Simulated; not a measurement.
**HfSi: moving one atom along a line**

The task, for HfSi: measure how stiffly atom 1 (Hf) is held.

Program: an electronic-structure code. Level of theory: DFT PBEsol, scalar-relativistic, plane waves, PAW. These are calculated values, not measurements.

4 further runs of the same task are left out: 1 that didn't finish, 3 set aside as unsound or not needed. Runs told in other sessions of the task aren't counted.

### Step 1. The system as given

It takes space group Pnma (No. 62, orthorhombic). The conventional cell has a = 6.822 Å, b = 3.760 Å, c = 5.202 Å, α = 90.00°, β = 90.00°, γ = 90.00°. Around Hf (site symmetry m) lie 7 Si at 2.69 to 2.87 Å. Around Si (site symmetry m) lie 2 Si at 2.45 Å and 7 Hf at 2.69 to 2.87 Å.

As a file:

```cif
data_structure
_symmetry_space_group_name_H-M 'Pnma'
_symmetry_Int_Tables_number 62
_cell_length_a 6.8218
_cell_length_b 3.7596
_cell_length_c 5.2017
_cell_angle_alpha 90.000
_cell_angle_beta 90.000
_cell_angle_gamma 90.000
_cell_volume 133.41
loop_
_atom_site_label
_atom_site_type_symbol
_atom_site_symmetry_multiplicity
_atom_site_Wyckoff_symbol
_atom_site_fract_x
_atom_site_fract_y
_atom_site_fract_z
_atom_site_occupancy
Hf1 Hf 4 c 0.17559 0.25000 0.12649 1
Si1 Si 4 c 0.04306 0.25000 0.64020 1
```

This cell was relaxed beforehand with the same method: volume 16.68 Å³/atom, gap on the mesh none (metal).

### Step 2. The reference cell

Reference values: F = -64885.2812 eV; pressure 0.00 GPa; largest force 0.003 eV/Å; gap on the mesh none (metal). It was computed beforehand with the settings of the runs below.

### Step 3. The scan: moving one atom along a line

Atom 1 (Hf) is moved by x along the Cartesian unit vector (-0.337, 0.000, -0.942); the cell and all other atoms stay fixed. Forces below are components along that vector, summed over the moved atoms. In a periodic cell its images move with it.

### Step 4. x = -0.300 Å

input.yaml

```yaml
crystal:
  lattice:
    - [6.8218119282, 0.0, 0.0]
    - [0.0, 3.7596398354, 0.0]
    - [0.0, 0.0, 5.2017439112]
  atoms:
    - { symbol: Hf, position: [0.1903917363, 0.25, 0.1807980544] }
    - { symbol: Hf, position: [0.3244091778, 0.75, 0.6264896848] }
    - { symbol: Hf, position: [0.6755908222, 0.25, 0.3735103152] }
    - { symbol: Hf, position: [0.8244091778, 0.75, 0.8735103152] }
    - { symbol: Si, position: [0.0430603597, 0.25, 0.6402012503] }
    - { symbol: Si, position: [0.4569396403, 0.75, 0.1402012503] }
    - { symbol: Si, position: [0.5430603597, 0.25, 0.8597987497] }
    - { symbol: Si, position: [0.9569396403, 0.75, 0.3597987497] }
basis:
  ecutwfc: 420
kpoints:
  mp_grid: { grid: [6, 10, 8] }
hamiltonian:
  xc: pbesol
scf:
  occupations: { method: gaussian, width: 0.15 }
output:
  forces: true
  stress: true
  eigenvalues: true
```

On the command line:

```sh
dft run input.yaml --threads 2 --pin off --max-ram 5120MiB --backend cpu --events-out ev --progress --plain --runs-dir out
```

Output:

```text
Warning: RAYON_NUM_THREADS=2 ignored (pool sized by the plan → 2); use --threads N
Engine: dft, x86_64-unknown-linux-gnu
Pseudopotentials: kind: paw
Pseudopotential: Hf, paw, valence charge 26, recommended cutoff 420 eV (normal), Hf.paw
Pseudopotential: Si, paw, valence charge 4, recommended cutoff 420 eV (normal), Si.paw
Functional definition: PBEsol
  exchange = pbesol_x
  correlation = pbesol_c
Crystal: 8 atoms, lattice volume = 133.412 Å³
Basis set: ecut = 420 eV, 2631 PW (Γ), exchange–correlation on 96×54×72 points (8 copies of the dense FFT grid, shifted against one another)
Bands: 72, of which v1, the nominal top of the filled ones, is band 60 counted from 1 (59 counted from 0)
Symmetry: 2 space group operations
Space group: Pm (ITA 6), of the structure as read, at distance tolerance 5.1e-5 Å
k-points: 156 of 480 (time reversal used)
Non-local potential: Hf, projectors of the file, l = 0: 3, l = 1: 2, l = 2: 2, l = 3: 3
Non-local potential: Si, projectors of the file, l = 0: 2, l = 1: 2, l = 2: 2
PAW form: soft (Blöchl's): semilocal exchange-correlation on the pseudo side does not see the compensation charge
PAW frozen core: Hf, regenerated for the run's functional, and the local potential with it (the file was generated under x = pbe(κ = 0.804, μ = 0.2195149727645171), c = pbe(β = 0.06672455060314922))
PAW frozen core: Si, regenerated for the run's functional, and the local potential with it (the file was generated under x = pbe(κ = 0.804, μ = 0.2195149727645171), c = pbe(β = 0.06672455060314922))
PAW one-centre angular grid: Hf, 590 points (default); XC on 64 Gauss nodes
PAW one-centre angular grid: Si, 110 points (default); XC on 64 Gauss nodes
Initial density: superposition of atomic densities (neutral atoms: chi_scale 0, normalization atom), corrected by the library's trained network
Initial wavefunctions: pseudopotential atomic-orbital guess
Functional: x = pbesol(κ = 0.804, μ = 0.12345679012345678), c = pbesol(β = 0.046)
SCF iter   1: F=—  HF=-64884.794963 eV  |F-HF|=—  |Δ(HF+E_count)|=         —  Δρ=4.55e-3  dr2=5.21e-2  ethr=1.77e-3  ⟨swp⟩=5.5  Hψ=38888  notcnv=0
preconditioner: auto → Kerker (q_TF=auto, 2.681 Å⁻¹)  [metal: Δε(μ)=0.005 eV  Ē_g=16.236 eV  σ=0.150 eV  W_gap=0.02  n_scr=42 (ndim 8)  ℏωp=34.0 eV  f_vac=0.000  D(μ)=1.79/eV (n_scr^D=8)]
SCF iter   2: F=—  HF=-64884.787361 eV  |F-HF|=—  |Δ(HF+E_count)|=   7.60e-3  Δρ=2.74e-3  dr2=1.83e-2  ethr=4.34e-5  ⟨swp⟩=2.0  Hψ=13466  notcnv=0
SCF iter   3: F=—  HF=-64884.783218 eV  |F-HF|=—  |Δ(HF+E_count)|=   4.14e-3  Δρ=4.41e-4  dr2=3.65e-4  ethr=1.52e-5  ⟨swp⟩=2.0  Hψ=13482  notcnv=0
SCF iter   4: F=—  HF=-64884.783033 eV  |F-HF|=—  |Δ(HF+E_count)|=   1.85e-4  Δρ=2.15e-4  dr2=8.94e-5  ethr=3.04e-7  ⟨swp⟩=2.0  Hψ=19551  notcnv=0
SCF iter   5: F=—  HF=-64884.782986 eV  |F-HF|=—  |Δ(HF+E_count)|=   4.70e-5  Δρ=7.35e-5  dr2=1.07e-5  ethr=7.45e-8  ⟨swp⟩=2.1  Hψ=19456  notcnv=0
SCF iter   6: F=—  HF=-64884.782945 eV  |F-HF|=—  |Δ(HF+E_count)|=   4.13e-5  Δρ=2.40e-5  dr2=1.57e-6  ethr=8.91e-9  ⟨swp⟩=2.0  Hψ=19684  notcnv=0
SCF iter   7: F=—  HF=-64884.782945 eV  |F-HF|=—  |Δ(HF+E_count)|=   2.61e-8  Δρ=1.51e-5  dr2=4.92e-7  ethr=1.31e-9  ⟨swp⟩=2.0  Hψ=19848  notcnv=0
SCF iter   8: F=-64884.782945 eV  HF=-64884.782945 eV  |F-HF|=6.19e-8  |Δ(HF+E_count)|=   3.54e-7  Δρ=4.80e-6  dr2=4.87e-8  ethr=8.33e-11  ⟨swp⟩=8.4  Hψ=56150  notcnv=0
SCF 1 converged in 8 iterations: F = -64884.782945 eV  dr2 = 4.87e-8
SCF converged after 8 iterations
Free energy (F): -64884.782945 eV
Harris-Foulkes:  -64884.782945 eV  (|F-HF|=6.19e-8)
Internal energy: -64884.762606 eV  (E = F + TS)
E sigma→0 (E₀):  -64884.772776 eV
Entropy (-TS):   -0.020338 eV (-2.542 meV/atom)
Fermi energy:    17.857077 eV
--- Per-component energies (eV) ---
  E_band       = 125.737855
  E_kinetic    = 1876.270416
  E_local      = -23061.367345  (includes V_loc(G=0)·N_el)
  E_nonlocal   = -4851.084159
  E_hartree    = 10877.070789
  E_xc         = -1419.327361
  E_vxc        = -1264.520419  (∫ρ·V_xc dr)
  E_paw        = -29223.581479  (= ΣΔE_a)
  E_vpaw       = 5672.308284  (= ΣTr[D̂ρ^β])
  E_aug_tail   = 0.000019  (compensation charges beyond the density's cutoff)
  E_ewald      = -19087.874095
  E_core_change = 5.130609  (= ΣΔE_core)
  E_smearing   = -0.020338  (= −TS)
  E_closure    = 0.000000  (closes the sum)
  Σ components = -64884.782945   (vs F -64884.782945, Δ=0.00e0)
--- Forces (eV/Å), atoms counted from 1 ---
  atom   1  Hf    -0.46787972     0.00000000    -3.25006509
  atom   2  Hf     0.22721346     0.00000000     0.73037935
  atom   3  Hf     0.25936375     0.00000000     0.20737707
  atom   4  Hf    -0.01480937     0.00000000     0.29814482
  atom   5  Si    -0.21491559     0.00000000     1.56775725
  atom   6  Si     0.53413951     0.00000000     0.03131878
  atom   7  Si    -0.02811666     0.00000000     0.18921580
  atom   8  Si    -0.29498647     0.00000000     0.22584959
  max |Σ_I F_I| component: 2.24e-5 eV/Å
--- Stress (GPa, compression-positive) ---
        1.175212       0.000000      -1.583546
        0.000000       2.180551       0.000000
       -1.583546       0.000000       1.810348
  P = ⅓ Tr σ = 1.7220 GPa (17.220 kbar)
--- Band table (eV; the first three rows and the last of 156) ---
  k-point 0: bands = ["-43.8761", "-43.8332", "-43.8091", "-43.7716", "-12.7627", "-12.7498", "-12.7104", "-12.6388", "-12.6316", "-12.5727", "-12.5600", "-12.4838", "-12.4681", "-12.4115", "-12.4089", "-12.3205", "5.6686", "6.1078", "6.1203", "6.1228", "6.1257", "6.1327", "6.1328", "6.1359", "6.1468", "6.1598", "6.1621", "6.1674", "6.1715", "6.1730", "6.1803", "6.1806", "6.1901", "6.1914", "6.1961", "6.2052", "6.2056", "6.2139", "6.2144", "6.2166", "6.2192", "6.2336", "6.2365", "6.2485", "6.2495", "7.6981", "10.6256", "10.9357", "12.6822", "13.3818", "13.5429", "13.8680", "14.9965", "15.1066", "15.4871", "15.8103", "16.9486", "17.2477", "17.3402", "17.5794", "18.1481", "18.4876", "18.8344", "19.3189", "19.5385", "19.6625", "19.8886", "20.4668", "21.4491", "21.8229", "21.9539", "22.2309"]
  k-point 1: bands = ["-43.8757", "-43.8335", "-43.8087", "-43.7720", "-12.7736", "-12.7396", "-12.6930", "-12.6425", "-12.6339", "-12.5699", "-12.5536", "-12.4880", "-12.4729", "-12.4148", "-12.4126", "-12.3269", "5.7483", "6.1074", "6.1195", "6.1228", "6.1260", "6.1322", "6.1333", "6.1354", "6.1474", "6.1600", "6.1622", "6.1680", "6.1714", "6.1736", "6.1801", "6.1808", "6.1890", "6.1912", "6.1972", "6.2041", "6.2047", "6.2132", "6.2159", "6.2176", "6.2199", "6.2351", "6.2372", "6.2498", "6.2535", "7.6590", "10.6128", "11.0494", "12.1882", "13.4204", "13.8754", "13.9745", "14.8211", "15.2678", "15.3135", "15.8970", "17.0915", "17.2156", "17.3477", "17.5990", "18.0379", "18.3730", "18.8873", "19.1761", "19.3555", "19.7398", "19.9570", "20.5098", "21.2538", "21.3882", "21.8339", "22.6538"]
  k-point 2: bands = ["-43.8750", "-43.8343", "-43.8077", "-43.7730", "-12.7816", "-12.7181", "-12.6875", "-12.6355", "-12.6202", "-12.5635", "-12.5475", "-12.4987", "-12.4879", "-12.4225", "-12.4214", "-12.3430", "5.9505", "6.1067", "6.1178", "6.1228", "6.1259", "6.1310", "6.1342", "6.1363", "6.1490", "6.1603", "6.1625", "6.1689", "6.1725", "6.1751", "6.1798", "6.1815", "6.1868", "6.1910", "6.1990", "6.2018", "6.2037", "6.2117", "6.2193", "6.2197", "6.2218", "6.2372", "6.2388", "6.2506", "6.2920", "7.5245", "10.5821", "11.3655", "11.5781", "13.2466", "13.9153", "14.5437", "14.7993", "14.9494", "15.4800", "15.9762", "16.8831", "17.3497", "17.5491", "17.6951", "17.7501", "18.2806", "18.5457", "19.2618", "19.3444", "19.8062", "19.9602", "20.3535", "21.0486", "21.4234", "21.6474", "21.7658"]
  k-point 155: bands = ["-43.8717", "-43.8321", "-43.8015", "-43.7767", "-12.7771", "-12.7643", "-12.7625", "-12.7599", "-12.6036", "-12.5998", "-12.5537", "-12.5401", "-12.4570", "-12.4562", "-12.3941", "-12.3479", "6.1133", "6.1190", "6.1224", "6.1234", "6.1244", "6.1277", "6.1343", "6.1499", "6.1580", "6.1612", "6.1631", "6.1685", "6.1725", "6.1798", "6.1854", "6.1893", "6.1903", "6.1943", "6.1951", "6.2050", "6.2081", "6.2105", "6.2136", "6.2227", "6.2252", "6.2315", "6.2413", "6.2480", "9.0054", "9.0182", "9.1472", "9.1487", "12.7135", "12.7441", "12.8341", "13.0363", "15.0161", "15.0218", "15.3151", "15.3965", "16.0669", "16.1387", "16.2405", "16.2650", "19.4982", "19.7564", "19.7858", "20.2079", "20.3338", "20.7662", "21.0253", "21.0899", "21.3727", "21.5668", "21.7820", "22.1365"]
```

Run time: 2.2 min. Hardware: 2 threads of Intel Xeon at 2.50GHz (Skylake/Cascade Lake), shared host; peak memory 1.2 GiB.

### Step 5. At x = 0.200 Å

Edit input.yaml of step 4 so:

```diff
@@ -6,3 +6,3 @@
   atoms:
-    - { symbol: Hf, position: [0.1903917363, 0.25, 0.1807980544] }
+    - { symbol: Hf, position: [0.1657235461, 0.25, 0.0902841051] }
     - { symbol: Hf, position: [0.3244091778, 0.75, 0.6264896848] }
```

On the command line:

```sh
dft run input.yaml --threads 2 --pin off --max-ram 5120MiB --backend cpu --events-out ev --progress --plain --runs-dir out
```

Output:

```text
Warning: RAYON_NUM_THREADS=2 ignored (pool sized by the plan → 2); use --threads N
[... 7 set-up lines as earlier in the session ...]
Crystal: 8 atoms, lattice volume = 133.412 Å³
Basis set: ecut = 420 eV, 2631 PW (Γ), exchange–correlation on 96×54×72 points (8 copies of the dense FFT grid, shifted against one another)
Bands: 72, of which v1, the nominal top of the filled ones, is band 60 counted from 1 (59 counted from 0)
[... 2 set-up lines as earlier in the session ...]
k-points: 156 of 480 (time reversal used)
[... 10 set-up lines as earlier in the session ...]
SCF iter   1: F=—  HF=-64885.029176 eV  |F-HF|=—  |Δ(HF+E_count)|=         —  Δρ=4.26e-3  dr2=4.98e-2  ethr=1.77e-3  ⟨swp⟩=5.5  Hψ=38813  notcnv=0
preconditioner: auto → Kerker (q_TF=auto, 2.681 Å⁻¹)  [metal: Δε(μ)=0.008 eV  Ē_g=16.230 eV  σ=0.150 eV  W_gap=0.03  n_scr=42 (ndim 8)  ℏωp=34.0 eV  f_vac=0.000  D(μ)=1.98/eV (n_scr^D=8)]
SCF iter   2: F=—  HF=-64885.021740 eV  |F-HF|=—  |Δ(HF+E_count)|=   7.44e-3  Δρ=2.56e-3  dr2=1.76e-2  ethr=4.15e-5  ⟨swp⟩=2.0  Hψ=13501  notcnv=0
SCF iter   3: F=—  HF=-64885.017518 eV  |F-HF|=—  |Δ(HF+E_count)|=   4.22e-3  Δρ=4.08e-4  dr2=3.17e-4  ethr=1.47e-5  ⟨swp⟩=2.0  Hψ=13259  notcnv=0
SCF iter   4: F=—  HF=-64885.017411 eV  |F-HF|=—  |Δ(HF+E_count)|=   1.07e-4  Δρ=1.75e-4  dr2=6.25e-5  ethr=2.64e-7  ⟨swp⟩=2.0  Hψ=19488  notcnv=0
SCF iter   5: F=—  HF=-64885.017370 eV  |F-HF|=—  |Δ(HF+E_count)|=   4.06e-5  Δρ=7.77e-5  dr2=1.08e-5  ethr=5.21e-8  ⟨swp⟩=2.0  Hψ=19828  notcnv=0
SCF iter   6: F=—  HF=-64885.017335 eV  |F-HF|=—  |Δ(HF+E_count)|=   3.52e-5  Δρ=2.63e-5  dr2=1.61e-6  ethr=8.98e-9  ⟨swp⟩=2.0  Hψ=19785  notcnv=0
SCF iter   7: F=—  HF=-64885.017335 eV  |F-HF|=—  |Δ(HF+E_count)|=   2.37e-7  Δρ=1.21e-5  dr2=3.31e-7  ethr=1.34e-9  ⟨swp⟩=2.0  Hψ=19796  notcnv=0
SCF iter   8: F=-64885.017335 eV  HF=-64885.017335 eV  |F-HF|=1.15e-7  |Δ(HF+E_count)|=   1.60e-7  Δρ=4.65e-6  dr2=4.55e-8  ethr=8.33e-11  ⟨swp⟩=10.3  Hψ=54275  notcnv=0
SCF 1 converged in 8 iterations: F = -64885.017335 eV  dr2 = 4.55e-8
SCF converged after 8 iterations
Free energy (F): -64885.017335 eV
Harris-Foulkes:  -64885.017335 eV  (|F-HF|=1.15e-7)
Internal energy: -64884.994982 eV  (E = F + TS)
E sigma→0 (E₀):  -64885.006158 eV
Entropy (-TS):   -0.022353 eV (-2.794 meV/atom)
Fermi energy:    17.871811 eV
--- Per-component energies (eV) ---
  E_band       = 126.982547
  E_kinetic    = 1874.691565
  E_local      = -23070.581213  (includes V_loc(G=0)·N_el)
  E_nonlocal   = -4851.407880
  E_hartree    = 10882.600373
  E_xc         = -1418.822969
  E_vxc        = -1263.875914  (∫ρ·V_xc dr)
  E_paw        = -29223.274552  (= ΣΔE_a)
  E_vpaw       = 5672.959507  (= ΣTr[D̂ρ^β])
  E_aug_tail   = 0.000019  (compensation charges beyond the density's cutoff)
  E_ewald      = -19083.330934
  E_core_change = 5.130609  (= ΣΔE_core)
  E_smearing   = -0.022353  (= −TS)
  E_closure    = 0.000000  (closes the sum)
  Σ components = -64885.017335   (vs F -64885.017335, Δ=0.00e0)
--- Forces (eV/Å), atoms counted from 1 ---
  atom   1  Hf     0.74227169     0.00000000     2.68869219
  atom   2  Hf    -0.04404242     0.00000000    -0.40135649
  atom   3  Hf    -0.08918079     0.00000000    -0.10847661
  atom   4  Hf    -0.06759378     0.00000000    -0.24399431
  atom   5  Si    -0.40168162     0.00000000    -1.49148900
  atom   6  Si    -0.36564321     0.00000000    -0.11428819
  atom   7  Si     0.01790277     0.00000000    -0.08082015
  atom   8  Si     0.20795773     0.00000000    -0.24825774
  max |Σ_I F_I| component: 9.69e-6 eV/Å
--- Stress (GPa, compression-positive) ---
        0.503817       0.000000       1.637455
        0.000000      -1.064899       0.000000
        1.637455       0.000000       2.829519
  P = ⅓ Tr σ = 0.7561 GPa (7.561 kbar)
--- Band table (eV; the first three rows and the last of 156) ---
  k-point 0: bands = ["-43.8427", "-43.8286", "-43.8093", "-43.7883", "-12.7484", "-12.7284", "-12.7067", "-12.6231", "-12.6084", "-12.5982", "-12.5256", "-12.4826", "-12.4486", "-12.3950", "-12.3872", "-12.3482", "5.7100", "6.1375", "6.1454", "6.1537", "6.1539", "6.1580", "6.1616", "6.1661", "6.1680", "6.1690", "6.1692", "6.1721", "6.1774", "6.1800", "6.1817", "6.1880", "6.1896", "6.1926", "6.1958", "6.1961", "6.1977", "6.2008", "6.2013", "6.2069", "6.2091", "6.2233", "6.2236", "6.2383", "6.2550", "7.6458", "10.7940", "11.0022", "12.4584", "13.4755", "13.6529", "14.1020", "15.0423", "15.2404", "15.5056", "15.6756", "16.9360", "17.3465", "17.6603", "17.7952", "18.2165", "18.4565", "18.6907", "18.9954", "19.1324", "19.9004", "19.9428", "20.4407", "21.0658", "21.5650", "21.8481", "22.0033"]
  k-point 1: bands = ["-43.8422", "-43.8284", "-43.8097", "-43.7885", "-12.7646", "-12.7120", "-12.6901", "-12.6353", "-12.6184", "-12.5773", "-12.5231", "-12.4864", "-12.4547", "-12.3986", "-12.3898", "-12.3524", "5.7892", "6.1373", "6.1450", "6.1534", "6.1539", "6.1578", "6.1612", "6.1642", "6.1682", "6.1683", "6.1712", "6.1717", "6.1767", "6.1808", "6.1811", "6.1877", "6.1905", "6.1927", "6.1942", "6.1965", "6.1985", "6.2015", "6.2025", "6.2071", "6.2093", "6.2239", "6.2242", "6.2386", "6.2649", "7.6198", "10.7608", "11.1141", "12.0735", "13.3903", "14.0774", "14.0932", "14.9425", "15.2697", "15.3428", "15.8117", "17.0877", "17.4296", "17.5795", "17.6749", "18.1443", "18.3924", "18.7475", "18.9795", "19.0805", "19.9703", "19.9775", "20.2575", "20.9647", "21.2011", "21.6888", "22.4022"]
  k-point 2: bands = ["-43.8410", "-43.8281", "-43.8106", "-43.7892", "-12.7757", "-12.6938", "-12.6797", "-12.6361", "-12.6051", "-12.5651", "-12.5196", "-12.4937", "-12.4728", "-12.4084", "-12.3966", "-12.3619", "5.9838", "6.1369", "6.1441", "6.1523", "6.1536", "6.1576", "6.1600", "6.1622", "6.1665", "6.1684", "6.1708", "6.1736", "6.1760", "6.1801", "6.1817", "6.1872", "6.1904", "6.1936", "6.1939", "6.1979", "6.1989", "6.2032", "6.2050", "6.2074", "6.2098", "6.2253", "6.2254", "6.2392", "6.3235", "7.5195", "10.6687", "11.3964", "11.5326", "13.2367", "14.0966", "14.6196", "14.8155", "14.9942", "15.4279", "15.9573", "17.0923", "17.3974", "17.6392", "17.7440", "17.7818", "18.4303", "18.6601", "19.1185", "19.2004", "19.6131", "20.0640", "20.1471", "20.9195", "21.2101", "21.5058", "21.9524"]
  k-point 155: bands = ["-43.8321", "-43.8290", "-43.8072", "-43.7927", "-12.7641", "-12.7501", "-12.7494", "-12.7356", "-12.5888", "-12.5874", "-12.5540", "-12.5260", "-12.4460", "-12.4188", "-12.3992", "-12.3720", "6.1428", "6.1460", "6.1535", "6.1548", "6.1572", "6.1581", "6.1611", "6.1636", "6.1667", "6.1668", "6.1740", "6.1772", "6.1789", "6.1815", "6.1861", "6.1895", "6.1916", "6.1923", "6.1933", "6.1962", "6.1965", "6.2030", "6.2078", "6.2092", "6.2100", "6.2139", "6.2300", "6.2339", "9.0844", "9.0868", "9.1633", "9.1826", "12.7341", "12.8178", "12.8854", "12.9104", "15.0730", "15.0817", "15.1947", "15.2968", "16.0679", "16.2313", "16.2355", "16.2502", "19.4451", "19.5339", "19.8060", "19.9143", "20.5647", "20.9083", "20.9136", "21.1569", "21.5658", "21.8565", "21.8885", "22.0576"]
```

Wall time 2.2 min (2 threads of Intel Xeon at 2.50GHz (Skylake/Cascade Lake), shared host); peak memory 1.2 GiB.

(Continued in part 2 of 2.)
